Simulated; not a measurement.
# Ti: guest atoms put in

Aim: for Ti, relax the crystal and test it as a host for H.

Method: DFT r2SCAN, scalar-relativistic, plane waves, PAW.

2 further runs of the same task are left out: 2 that didn't finish.

### Step 1. Starting point

Symmetry: P6/mmm, No. 191, hexagonal system. The conventional cell has a = 4.600 Å, b = 4.600 Å, c = 2.820 Å, α = 90.00°, β = 90.00°, γ = 120.00°. Ti (site symmetry 6/mmm) is surrounded by 14 Ti at 2.82 to 3.01 Å. Around Ti (site symmetry -6m2) lie 11 Ti at 2.66 to 3.01 Å.

Structure file:

```xyz
3
Lattice="4.6000 0.0000 0.0000 -2.3000 3.9837 0.0000 0.0000 0.0000 2.8200" Properties=species:S:1:pos:R:3 pbc="T T T"
Ti    0.0000    0.0000    0.0000
Ti    0.0000    2.6558    1.4100
Ti    2.3000    1.3279    1.4100
```

Source of the structure: the Crystallography Open Database.

### Step 2. Probe: one point at the start

Input file input.yaml:

```yaml
crystal:
  lattice:
    - [4.6, 0.0, 0.0]
    - [-2.3, 3.9837168574, 0.0]
    - [0.0, 0.0, 2.82]
  atoms:
    - { symbol: Ti, position: [0.0, 0.0, 0.0] }
    - { symbol: Ti, position: [0.3333333333, 0.6666666667, 0.5] }
    - { symbol: Ti, position: [0.6666666667, 0.3333333333, 0.5] }
basis:
  ecutwfc: 500
kpoints:
  mp_grid: { grid: [6, 6, 6] }
hamiltonian:
  xc: r2scan
scf:
  occupations: { method: gaussian, width: 0.1 }
output:
  forces: true
  stress: true
  eigenvalues: true
```

Run with:

```
$ dft run input.yaml --threads 2 --pin off --max-ram 5120MiB --backend cpu --events-out ev --progress --plain --runs-dir out
```

Log, shortened:

```text
[...]
SCF converged after 9 iterations
Free energy (F): -7513.169637 eV
[...]
E sigma→0 (E₀):  -7513.163749 eV
Entropy (-TS):   -0.011776 eV (-3.925 meV/atom)
Fermi energy:    13.412584 eV
[...]
--- Forces (eV/Å), atoms counted from 1 ---
  atom   1  Ti    -0.00000000    -0.00000000     0.00000000
  atom   2  Ti    -0.00000000     0.00000000     0.00000000
  atom   3  Ti     0.00000000    -0.00000000     0.00000000
[...]
--- Stress (GPa, compression-positive) ---
       -1.917795      -0.000000       0.000000
       -0.000000      -1.917795       0.000000
        0.000000       0.000000      -0.326033
  P = ⅓ Tr σ = -1.3872 GPa (-13.872 kbar)
--- Band table (eV; the first three rows and the last of 28) ---
  k-point 0: bands = ["-45.8797", "-45.6340", "-45.4784", "-21.1279", "-21.1279", "-21.0465", "-21.0465", "-20.7536", "-20.5563", "-20.4772", "-20.4669", "-20.4669", "6.8962", "11.4326", "12.6201", "12.6201", "12.6413", "12.6413", "13.3919", "14.1763", "14.8298", "14.8298"]
[...]
```

Run time: 3.1 s. Hardware: 2 threads of Arm Neoverse V2, shared host; peak memory 0.47 GiB.

The probe gives pressure -1.4 GPa, largest force 0.00 eV/Å, gap on this mesh none (metal). By this gap the next run takes a mesh of 12×12×12.

### Step 3. Relaxing cell and atoms

input.yaml, as its differences from that of step 2:

```diff
@@ -12,3 +12,3 @@
 kpoints:
-  mp_grid: { grid: [6, 6, 6] }
+  mp_grid: { grid: [12, 12, 12] }
 hamiltonian:
@@ -21 +21,6 @@
   eigenvalues: true
+relax:
+  adjacent_minimum: "off"
+  f_tol: 0.02
+  max_steps: 70
+  cell: { stress_tol: 0.1 }
```

Run with:

```
$ dft run input.yaml --threads 2 --pin off --max-ram 5120MiB --backend cpu --events-out ev --progress --plain --runs-dir out
```

Log:

```text
Warning: RAYON_NUM_THREADS=2 ignored (pool sized by the plan → 2); use --threads N
Engine: dft, aarch64-unknown-linux-gnu
Pseudopotentials: kind: paw
Pseudopotential: Ti, paw, valence charge 12, recommended cutoff 500 eV (meta_gga), Ti.paw
Functional definition: r2SCAN
  parameter k0 = 0.174
  parameter k1 = 0.065
  parameter a1 = 4.9479
  exchange = r2scan_x(k0 = k0, k1 = k1, a1 = a1)
  correlation = r2scan_c
Crystal: 3 atoms, lattice volume = 51.677 Å³
Basis set: ecut = 500 eV, 1301 PW (Γ), exchange–correlation on 144×144×96 points (64 copies of the dense FFT grid, shifted against one another)
Bands: 22, of which v1, the nominal top of the filled ones, is band 18 counted from 1 (17 counted from 0)
Symmetry: 24 space group operations
Space group: P6/mmm (ITA 191), of the structure as read, at distance tolerance 3.7e-5 Å
k-points: 133 of 1728
Non-local potential: Ti, projectors of the file, l = 0: 3, l = 1: 2, l = 2: 3, l = 3: 1
PAW form: soft (Blöchl's): semilocal exchange-correlation on the pseudo side does not see the compensation charge
PAW frozen core: Ti, regenerated for the run's functional (the file was generated under x = pbe(κ = 0.804, μ = 0.2195149727645171), c = pbe(β = 0.06672455060314922))
PAW one-centre angular grid: Ti, 590 points (default); XC on 160 Gauss nodes
Initial density: superposition of atomic densities (neutral atoms: chi_scale 0, normalization atom), corrected by the library's trained network
Initial wavefunctions: pseudopotential atomic-orbital guess
Functional: x = r2scan, c = r2scan; τ floored in thin density (d = 2e-4 eV/Å³)
SCF iter   1: F=—  HF=-7513.110650 eV  |F-HF|=—  |Δ(HF+E_count)|=         —  Δρ=1.96e-2  dr2=1.99e-1  dr2_τ=2.66e-2  ethr=1.77e-3  ⟨swp⟩=4.0  Hψ=10096  notcnv=0
preconditioner: auto → none  [metal: Δε(μ)=0.019 eV  Ē_g=2.732 eV  σ=0.100 eV  W_gap=0.11  n_scr=8 (ndim 8)  ℏωp=17.9 eV  f_vac=0.000  D(μ)=1.73/eV (n_scr^D=8)  sad-step TF]
SCF iter   2: F=—  HF=-7513.167030 eV  |F-HF|=—  |Δ(HF+E_count)|=   5.64e-2  Δρ=1.05e-2  dr2=9.61e-2  dr2_τ=5.23e-3  ethr=5.52e-4  ⟨swp⟩=2.2  Hψ=6378  notcnv=0
SCF iter   3: F=—  HF=-7513.276317 eV  |F-HF|=—  |Δ(HF+E_count)|=   1.09e-1  Δρ=3.62e-2  dr2=1.47e0  dr2_τ=3.90e-2  ethr=2.67e-4  ⟨swp⟩=3.5  Hψ=6097  notcnv=0  recentre
SCF iter   4: F=—  HF=-7513.160134 eV  |F-HF|=—  |Δ(HF+E_count)|=   1.16e-1  Δρ=2.74e-3  dr2=2.01e-3  dr2_τ=2.98e-4  ethr=2.67e-4  ⟨swp⟩=2.1  Hψ=4542  notcnv=0
SCF iter   5: F=—  HF=-7513.162516 eV  |F-HF|=—  |Δ(HF+E_count)|=   2.38e-3  Δρ=2.67e-3  dr2=8.15e-3  dr2_τ=2.06e-4  ethr=5.57e-6  ⟨swp⟩=2.0  Hψ=5807  notcnv=0
SCF iter   6: F=—  HF=-7513.162015 eV  |F-HF|=—  |Δ(HF+E_count)|=   5.00e-4  Δρ=2.67e-4  dr2=2.98e-5  dr2_τ=1.84e-6  ethr=5.57e-6  ⟨swp⟩=2.0  Hψ=3655  notcnv=0
SCF iter   7: F=—  HF=-7513.162034 eV  |F-HF|=—  |Δ(HF+E_count)|=   1.88e-5  Δρ=1.70e-4  dr2=2.80e-5  dr2_τ=6.28e-7  ethr=8.29e-8  ⟨swp⟩=2.7  Hψ=5416  notcnv=0
SCF iter   8: F=—  HF=-7513.162032 eV  |F-HF|=—  |Δ(HF+E_count)|=   1.80e-6  Δρ=4.02e-5  dr2=1.83e-6  dr2_τ=4.25e-8  ethr=7.79e-8  ⟨swp⟩=1.9  Hψ=3207  notcnv=0
SCF iter   9: F=-7513.162032 eV  HF=-7513.162032 eV  |F-HF|=2.18e-11  |Δ(HF+E_count)|=   1.17e-7  Δρ=1.78e-6  dr2=9.19e-10  dr2_τ=7.00e-11  ethr=2.78e-10  ⟨swp⟩=3.0  Hψ=9810  notcnv=0
SCF 1 converged in 9 iterations: F = -7513.162032 eV  dr2 = 9.19e-10
relax step   1: F+E_penalty+E_count = -7513.16203234 eV  Δ(F+E_penalty+E_count) = +0.000e0 eV  max|allowed force component| = 1.480e-16 eV/Å  Δτ_max = 0.0000 Å  P = -1.405 GPa  Ω = 51.677 Å³  (9 SCF iters, dr2 threshold 1.00e-7 eV, accepted)
Crystal: 3 atoms, lattice volume = 50.525 Å³
Basis set: ecut = 500 eV, 1289 PW (Γ), exchange–correlation on 144×144×96 points (64 copies of the dense FFT grid, shifted against one another)
Initial density: handed on by an earlier stage of this run
Initial wavefunctions: those handed on with the density
iter 1 solved again at ethr=1.29e-5 eV; its pass at ethr=3.10e-3 eV (dr2=4.66e-3 eV) is discarded
SCF iter   1: F=—  HF=-7513.138841 eV  |F-HF|=—  |Δ(HF+E_count)|=         —  Δρ=2.30e-3  dr2=4.97e-3  dr2_τ=1.37e-2  ethr=1.29e-5  ⟨swp⟩=1.0  Hψ=17287  notcnv=0
preconditioner: auto → none  [metal: Δε(μ)=0.028 eV  Ē_g=2.706 eV  σ=0.100 eV  W_gap=0.16  n_scr=8 (ndim 8)  ℏωp=18.1 eV  f_vac=0.000  D(μ)=2.10/eV (n_scr^D=20)]
SCF iter   2: F=—  HF=-7513.174883 eV  |F-HF|=—  |Δ(HF+E_count)|=   3.60e-2  Δρ=1.15e-2  dr2=1.42e-1  dr2_τ=3.86e-3  ethr=1.29e-5  ⟨swp⟩=2.2  Hψ=5869  notcnv=0  recentre
SCF iter   3: F=—  HF=-7513.165020 eV  |F-HF|=—  |Δ(HF+E_count)|=   9.86e-3  Δρ=1.08e-3  dr2=8.87e-4  dr2_τ=1.66e-5  ethr=1.29e-5  ⟨swp⟩=2.4  Hψ=5257  notcnv=0
SCF iter   4: F=—  HF=-7513.165048 eV  |F-HF|=—  |Δ(HF+E_count)|=   2.80e-5  Δρ=4.76e-4  dr2=1.58e-4  dr2_τ=1.19e-5  ethr=2.46e-6  ⟨swp⟩=1.8  Hψ=3131  notcnv=0
SCF iter   5: F=—  HF=-7513.165088 eV  |F-HF|=—  |Δ(HF+E_count)|=   3.96e-5  Δρ=1.31e-4  dr2=3.73e-6  dr2_τ=6.99e-7  ethr=4.40e-7  ⟨swp⟩=2.0  Hψ=3408  notcnv=0
SCF iter   6: F=—  HF=-7513.165094 eV  |F-HF|=—  |Δ(HF+E_count)|=   5.91e-6  Δρ=5.36e-5  dr2=1.89e-6  dr2_τ=5.42e-8  ethr=1.04e-8  ⟨swp⟩=2.0  Hψ=3832  notcnv=0
SCF iter   7: F=-7513.165094 eV  HF=-7513.165094 eV  |F-HF|=2.38e-8  |Δ(HF+E_count)|=   1.37e-7  Δρ=2.07e-5  dr2=1.78e-7  dr2_τ=9.03e-9  ethr=8.33e-10  ⟨swp⟩=3.1  Hψ=9889  notcnv=0
SCF 2 converged in 7 iterations: F = -7513.165094 eV  dr2 = 1.78e-7
relax step   2: F+E_penalty+E_count = -7513.16509372 eV  Δ(F+E_penalty+E_count) = -3.061e-3 eV  max|allowed force component| = 1.480e-16 eV/Å  Δτ_max = 0.0000 Å  P = +1.197 GPa  Ω = 50.525 Å³  energy of the carried Pulay correction = +6.191e-4 eV  (7 SCF iters, dr2 threshold 3.00e-7 eV, accepted)
Crystal: 3 atoms, lattice volume = 51.053 Å³
Basis set: ecut = 500 eV, 1313 PW (Γ), exchange–correlation on 144×144×96 points (64 copies of the dense FFT grid, shifted against one another)
iter 1 solved again at ethr=1.63e-6 eV; its pass at ethr=3.10e-3 eV (dr2=5.89e-4 eV) is discarded
SCF iter   1: F=—  HF=-7513.161891 eV  |F-HF|=—  |Δ(HF+E_count)|=         —  Δρ=8.06e-4  dr2=6.10e-4  dr2_τ=2.55e-3  ethr=1.63e-6  ⟨swp⟩=2.1  Hψ=17472  notcnv=0
preconditioner: auto → none  [metal: Δε(μ)=0.028 eV  Ē_g=2.675 eV  σ=0.100 eV  W_gap=0.15  n_scr=8 (ndim 8)  ℏωp=18.0 eV  f_vac=0.000  D(μ)=2.15/eV (n_scr^D=26)]
SCF iter   2: F=—  HF=-7513.167926 eV  |F-HF|=—  |Δ(HF+E_count)|=   6.03e-3  Δρ=3.87e-3  dr2=1.64e-2  dr2_τ=4.47e-4  ethr=1.63e-6  ⟨swp⟩=2.1  Hψ=5397  notcnv=0  recentre
SCF iter   3: F=—  HF=-7513.166738 eV  |F-HF|=—  |Δ(HF+E_count)|=   1.19e-3  Δρ=3.75e-4  dr2=1.00e-4  dr2_τ=1.46e-6  ethr=1.63e-6  ⟨swp⟩=2.1  Hψ=4894  notcnv=0
SCF iter   4: F=—  HF=-7513.166743 eV  |F-HF|=—  |Δ(HF+E_count)|=   4.19e-6  Δρ=1.94e-4  dr2=3.12e-5  dr2_τ=1.95e-6  ethr=2.78e-7  ⟨swp⟩=1.7  Hψ=3086  notcnv=0
SCF iter   5: F=—  HF=-7513.166750 eV  |F-HF|=—  |Δ(HF+E_count)|=   6.99e-6  Δρ=4.75e-5  dr2=7.47e-7  dr2_τ=1.04e-7  ethr=8.66e-8  ⟨swp⟩=2.0  Hψ=3490  notcnv=0
SCF iter   6: F=—  HF=-7513.166751 eV  |F-HF|=—  |Δ(HF+E_count)|=   9.67e-7  Δρ=2.36e-5  dr2=5.48e-7  dr2_τ=1.25e-8  ethr=8.33e-10  ⟨swp⟩=5.6  Hψ=11994  notcnv=0
SCF iter   7: F=-7513.166751 eV  HF=-7513.166751 eV  |F-HF|=2.44e-8  |Δ(HF+E_count)|=   1.83e-8  Δρ=6.90e-6  dr2=3.88e-8  dr2_τ=8.97e-10  ethr=8.33e-10  ⟨swp⟩=2.0  Hψ=8845  notcnv=0
SCF 3 converged in 7 iterations: F = -7513.166751 eV  dr2 = 3.88e-8
relax step   3: F+E_penalty+E_count = -7513.16675054 eV  Δ(F+E_penalty+E_count) = -1.657e-3 eV  max|allowed force component| = 1.480e-16 eV/Å  Δτ_max = 0.0000 Å  P = -0.050 GPa  Ω = 51.053 Å³  energy of the carried Pulay correction = +3.312e-4 eV  (7 SCF iters, dr2 threshold 3.00e-7 eV, accepted)
Crystal: 3 atoms, lattice volume = 51.033 Å³
iter 1 solved again at ethr=3.03e-9 eV; its pass at ethr=3.10e-3 eV (dr2=1.09e-6 eV) is discarded
SCF iter   1: F=—  HF=-7513.166757 eV  |F-HF|=—  |Δ(HF+E_count)|=         —  Δρ=5.01e-5  dr2=1.45e-6  dr2_τ=7.39e-6  ethr=3.03e-9  ⟨swp⟩=2.2  Hψ=17469  notcnv=0
preconditioner: auto → none  [metal: Δε(μ)=0.029 eV  Ē_g=2.679 eV  σ=0.100 eV  W_gap=0.16  n_scr=8 (ndim 8)  ℏωp=18.0 eV  f_vac=0.000  D(μ)=2.13/eV (n_scr^D=20)]
SCF iter   2: F=—  HF=-7513.166770 eV  |F-HF|=—  |Δ(HF+E_count)|=   1.30e-5  Δρ=1.04e-4  dr2=1.17e-5  dr2_τ=3.38e-7  ethr=3.03e-9  ⟨swp⟩=2.0  Hψ=5372  notcnv=0  recentre
SCF iter   3: F=—  HF=-7513.166769 eV  |F-HF|=—  |Δ(HF+E_count)|=   5.29e-7  Δρ=6.39e-5  dr2=4.42e-6  dr2_τ=1.39e-7  ethr=3.03e-9  ⟨swp⟩=2.2  Hψ=4134  notcnv=0
SCF iter   4: F=-7513.166769 eV  HF=-7513.166769 eV  |F-HF|=2.00e-8  |Δ(HF+E_count)|=   2.97e-7  Δρ=1.03e-5  dr2=2.55e-8  dr2_τ=3.02e-9  ethr=8.31e-11  ⟨swp⟩=3.0  Hψ=10113  notcnv=0
SCF 4 converged in 4 iterations: F = -7513.166769 eV  dr2 = 2.55e-8
relax step   4: F+E_penalty+E_count = -7513.16676876 eV  Δ(F+E_penalty+E_count) = -1.821e-5 eV  max|allowed force component| = 1.850e-17 eV/Å  Δτ_max = 0.0000 Å  P = +0.001 GPa  Ω = 51.033 Å³  energy of the carried Pulay correction = +3.424e-4 eV  (4 SCF iters, dr2 threshold 2.99e-8 eV, accepted)
Initial wavefunctions: pseudopotential atomic-orbital guess (no wavefunctions were taken with the density)
iter 1 solved again at ethr=1.14e-8 eV; its pass at ethr=3.10e-3 eV (dr2=4.09e-6 eV) is discarded
SCF iter   1: F=—  HF=-7513.166434 eV  |F-HF|=—  |Δ(HF+E_count)|=         —  Δρ=3.35e-5  dr2=7.99e-8  dr2_τ=7.24e-7  ethr=1.14e-8  ⟨swp⟩=3.0  Hψ=18016  notcnv=0
SCF iter   2: F=—  HF=-7513.166435 eV  |F-HF|=—  |Δ(HF+E_count)|=   8.99e-7  Δρ=1.67e-5  dr2=3.10e-8  dr2_τ=2.31e-8  ethr=2.22e-10  ⟨swp⟩=2.0  Hψ=4884  notcnv=0
SCF iter   3: F=—  HF=-7513.166435 eV  |F-HF|=—  |Δ(HF+E_count)|=   6.64e-8  Δρ=1.92e-5  dr2=3.85e-7  dr2_τ=9.98e-9  ethr=8.62e-11  ⟨swp⟩=2.1  Hψ=4786  notcnv=0  recentre
SCF iter   4: F=—  HF=-7513.166435 eV  |F-HF|=—  |Δ(HF+E_count)|=   2.01e-8  Δρ=1.19e-5  dr2=1.51e-7  dr2_τ=4.36e-9  ethr=8.62e-11  ⟨swp⟩=2.7  Hψ=5056  notcnv=0
SCF iter   5: F=—  HF=-7513.166435 eV  |F-HF|=—  |Δ(HF+E_count)|=   1.06e-8  Δρ=1.09e-6  dr2=4.41e-10  dr2_τ=6.72e-11  ethr=8.62e-11  ⟨swp⟩=2.0  Hψ=3698  notcnv=0
SCF iter   6: F=—  HF=-7513.166435 eV  |F-HF|=—  |Δ(HF+E_count)|=  2.15e-10  Δρ=5.80e-7  dr2=1.71e-10  dr2_τ=3.04e-11  ethr=1.22e-12  ⟨swp⟩=2.0  Hψ=5329  notcnv=0
SCF iter   7: F=-7513.166435 eV  HF=-7513.166435 eV  |F-HF|=2.55e-11  |Δ(HF+E_count)|=  2.36e-11  Δρ=2.73e-7  dr2=5.11e-11  dr2_τ=1.30e-12  ethr=1.00e-12  ⟨swp⟩=3.0  Hψ=8294  notcnv=0
SCF 5 converged in 7 iterations: F = -7513.166435 eV  dr2 = 5.11e-11
relax step   5: F+E_penalty+E_count = -7513.16643491 eV  Δ(F+E_penalty+E_count) = +3.338e-4 eV  max|allowed force component| = 1.480e-16 eV/Å  Δτ_max = 0.0000 Å  P = -0.004 GPa  Ω = 51.033 Å³  stress off target by 8.85e-3 GPa  SCF on the basis re-selected at this cell (its energy is not comparable with the rows above)  (7 SCF iters)
basis re-selected at this cell: Δ(F+E_penalty+E_count) = +3.338e-4 eV, ΔP = -0.005 GPa vs the last step (what re-selecting the basis moved, of the pressure what is left beyond the Pulay correction that the steps carried, after the strain that the cell walked since its last selection, with what the two solves' SCF thresholds leave and, on support functions, any second-order correction that the steps lacked; it is no measure of the basis error at this ecutwfc). This SCF's stress stands 8.85e-3 GPa from its target on what of the cell is left free (relax.cell.stress_tol is 1.00e-1 GPa) and its largest allowed force component is 1.48e-16 eV/Å (relax.f_tol is 2.00e-2 eV/Å): within both
SCF converged after 7 iterations
Free energy (F): -7513.166435 eV
Harris-Foulkes:  -7513.166435 eV  (|F-HF|=2.55e-11)
Internal energy: -7513.155790 eV  (E = F + TS)
E sigma→0 (E₀):  -7513.161112 eV
Entropy (-TS):   -0.010645 eV (-3.548 meV/atom)
Fermi energy:    13.635458 eV
--- Per-component energies (eV) ---
  E_band       = -501.562067
  E_kinetic    = 818.438844
  E_local      = -2403.641483  (includes V_loc(G=0)·N_el)
  E_nonlocal   = 22.168518
  E_hartree    = 986.800579
  E_xc         = -278.961743
  E_vxc        = -398.704772  (∫ρ·V_xc dr)
  E_paw        = -3170.458278  (= ΣΔE_a)
  E_vpaw       = -540.814209  (= ΣTr[D̂ρ^β])
  E_aug_tail   = 0.000291  (compensation charges beyond the density's cutoff)
  E_vtau       = 27.389267  (kinetic-family band-sum trace: ∫τ·v_τ [+ j·A + Jᵃ·Aᵃ] dr)
  E_ewald      = -3486.742146
  E_core_change = -0.760371  (= ΣΔE_core)
  E_smearing   = -0.010645  (= −TS)
  E_closure    = 0.000000  (closes the sum)
  Σ components = -7513.166435   (vs F -7513.166435, Δ=0.00e0)
--- Forces (eV/Å), atoms counted from 1 ---
  atom   1  Ti     0.00000000     0.00000000     0.00000000
  atom   2  Ti    -0.00000000    -0.00000000     0.00000000
  atom   3  Ti     0.00000000     0.00000000     0.00000000
  max |Σ_I F_I| component: 1.85e-17 eV/Å
--- Stress (GPa, compression-positive) ---
       -0.008845      -0.000000       0.000000
       -0.000000      -0.008845       0.000000
        0.000000       0.000000       0.004548
  P = ⅓ Tr σ = -0.0044 GPa (-0.044 kbar)
--- Band table (eV; the first three rows and the last of 133) ---
  k-point 0: bands = ["-45.6495", "-45.3954", "-45.2275", "-20.9043", "-20.9043", "-20.8284", "-20.8284", "-20.5291", "-20.3152", "-20.2292", "-20.2134", "-20.2134", "7.0704", "11.5907", "12.8344", "12.8344", "12.8559", "12.8559", "13.6486", "14.4411", "15.0620", "15.0620"]
  k-point 1: bands = ["-45.6446", "-45.3924", "-45.2239", "-20.8970", "-20.8970", "-20.8240", "-20.8240", "-20.5589", "-20.3514", "-20.2591", "-20.2141", "-20.2141", "7.2363", "11.7136", "12.7484", "12.7484", "12.7616", "12.7616", "13.8625", "14.5798", "15.0077", "15.0077"]
  k-point 2: bands = ["-45.6312", "-45.3844", "-45.2137", "-20.8768", "-20.8768", "-20.8117", "-20.8117", "-20.6390", "-20.4497", "-20.3403", "-20.2165", "-20.2165", "7.7170", "12.0278", "12.4621", "12.4621", "12.5679", "12.5679", "14.4806", "14.9443", "14.9443", "14.9899"]
  k-point 132: bands = ["-45.5749", "-45.2627", "-45.2627", "-21.0958", "-20.9119", "-20.9119", "-20.6890", "-20.6366", "-20.6366", "-20.4986", "-20.4986", "-20.1505", "10.8221", "12.0748", "12.0748", "12.3645", "12.3645", "12.5518", "14.3476", "14.3476", "14.5130", "14.5130"]
--- Relaxed structure (4 steps of the walk, 4 accepted, 1 SCFs on fresh bases) ---
  F+E_penalty+E_count = -7513.16643491 eV   max|allowed force component| = 1.480e-16 eV/Å   (the final SCF, on the basis selected at the relaxed cell)
  cell:  # Å, volume = 51.0330 Å³
    - [4.5676987239646625, 0.0, 0.0]
    - [-2.2838493619823312, 3.955743131787162, 0.0]
    - [0.0, 0.0, 2.8243944462094523]
  atoms:
    - { symbol: Ti, position: [-6.29213179845257e-36, -2.0143771228867855e-35, 0.0] }
    - { symbol: Ti, position: [0.33333333333333326, 0.6666666666666665, 0.49999999999999994] }
    - { symbol: Ti, position: [0.6666666666666666, 0.33333333333333326, 0.49999999999999994] }
```

Run time: 48 s. Hardware: 2 threads of Arm Neoverse V2, shared host; peak memory 0.59 GiB.

Step by step:

| step | E - E(step 1) (eV/cell) | largest force component (eV/Å) | pressure (GPa) | volume (Å³) |
| --- | --- | --- | --- | --- |
| 1 | 0.0000 | 0.0000 | -1.40 | 51.68 |
| 2 | -0.0031 | 0.0000 | 1.20 | 50.53 |
| 3 | -0.0047 | 0.0000 | -0.05 | 51.05 |
| 4 | -0.0047 | 0.0000 | 0.00 | 51.03 |
| 5 | -0.0044 | 0.0000 | 0.00 | 51.03 |

Step 1 is the start. Step 5 repeats the geometry before it on a plane-wave basis chosen anew for that cell, so its energy need not be comparable with the rows above.

|  | before | after | change |
| --- | --- | --- | --- |
| a (Å) | 4.600 | 4.568 | -0.7 % |
| b (Å) | 4.600 | 4.568 | -0.7 % |
| c (Å) | 2.820 | 2.824 | +0.2 % |
| volume (Å³/atom) | 17.23 | 17.01 | -1.2 % |
| shortest distance (Å) | 2.656 | 2.637 | -0.7 % |
| space group (0.01 Å) | P6/mmm | P6/mmm | same |

The run keeps the 24 symmetry operations of the start, so it could not have lowered the symmetry.

### Step 4. Case: 3 H put on empty site 1 in one host cell


The cell holds 3 Ti, 3 H: a = 4.568 Å, b = 4.568 Å, c = 2.824 Å, α = 90.00°, β = 90.00°, γ = 120.00°.

### Step 5. Quick check of gap, pressure and forces

Input file input.yaml:

```yaml
crystal:
  lattice:
    - [4.567698724, 0.0, 0.0]
    - [-2.283849362, 3.9557431318, 0.0]
    - [0.0, 0.0, 2.8243944462]
  atoms:
    - { symbol: Ti, position: [1.0, 1.0, 0.0] }
    - { symbol: Ti, position: [0.3333333333, 0.6666666667, 0.5] }
    - { symbol: Ti, position: [0.6666666667, 0.3333333333, 0.5] }
    - { symbol: H, position: [0.0, 0.5, 0.0] }
    - { symbol: H, position: [0.5, 0.0, 0.0] }
    - { symbol: H, position: [0.5, 0.5, 0.0] }
basis:
  ecutwfc: 500
kpoints:
  mp_grid: { grid: [6, 6, 6] }
hamiltonian:
  xc: r2scan
scf:
  occupations: { method: gaussian, width: 0.1 }
output:
  forces: true
  stress: true
  eigenvalues: true
```

Run with:

```
$ dft run input.yaml --threads 2 --pin off --max-ram 5120MiB --backend cpu --events-out ev --progress --plain --runs-dir out
```

Log, shortened:

```text
[...]
SCF converged after 9 iterations
Free energy (F): -7562.327055 eV
[...]
E sigma→0 (E₀):  -7562.312562 eV
Entropy (-TS):   -0.028985 eV (-4.831 meV/atom)
Fermi energy:    15.013002 eV
[...]
--- Forces (eV/Å), atoms counted from 1 ---
  atom   1  Ti     0.00000000    -0.00000000     0.00000000
  atom   2  Ti    -0.00000000     0.00000000     0.00000000
  atom   3  Ti     0.00000000    -0.00000000     0.00000000
  atom   4  H      0.00000000    -0.00000000     0.00000000
  atom   5  H     -0.00000000     0.00000000     0.00000000
  atom   6  H      0.00000000     0.00000000     0.00000000
[...]
--- Stress (GPa, compression-positive) ---
       19.847033      -0.000000       0.000000
        0.000000      19.847033      -0.000000
        0.000000      -0.000000       5.730427
  P = ⅓ Tr σ = 15.1415 GPa (151.415 kbar)
--- Band table (eV; the first three rows and the last of 28) ---
  k-point 0: bands = ["-44.2098", "-44.0018", "-43.8268", "-19.5386", "-19.5386", "-19.4940", "-19.4940", "-19.1789", "-18.9875", "-18.8998", "-18.8441", "-18.8441", "4.0904", "9.3030", "9.3030", "11.8249", "13.5472", "13.5472", "13.6087", "15.5012", "16.1286", "16.1286", "16.5133", [...]
[...]
```

It took 3.1 s on 2 threads of Arm Neoverse V2, shared host; peak memory 0.48 GiB.

Read-out: pressure 15.1 GPa, largest force 0.00 eV/Å, gap on this mesh none (metal). With stress or forces this large, a rough relaxation on a coarse mesh goes ahead of the careful one.

[end of part 1 of 2]
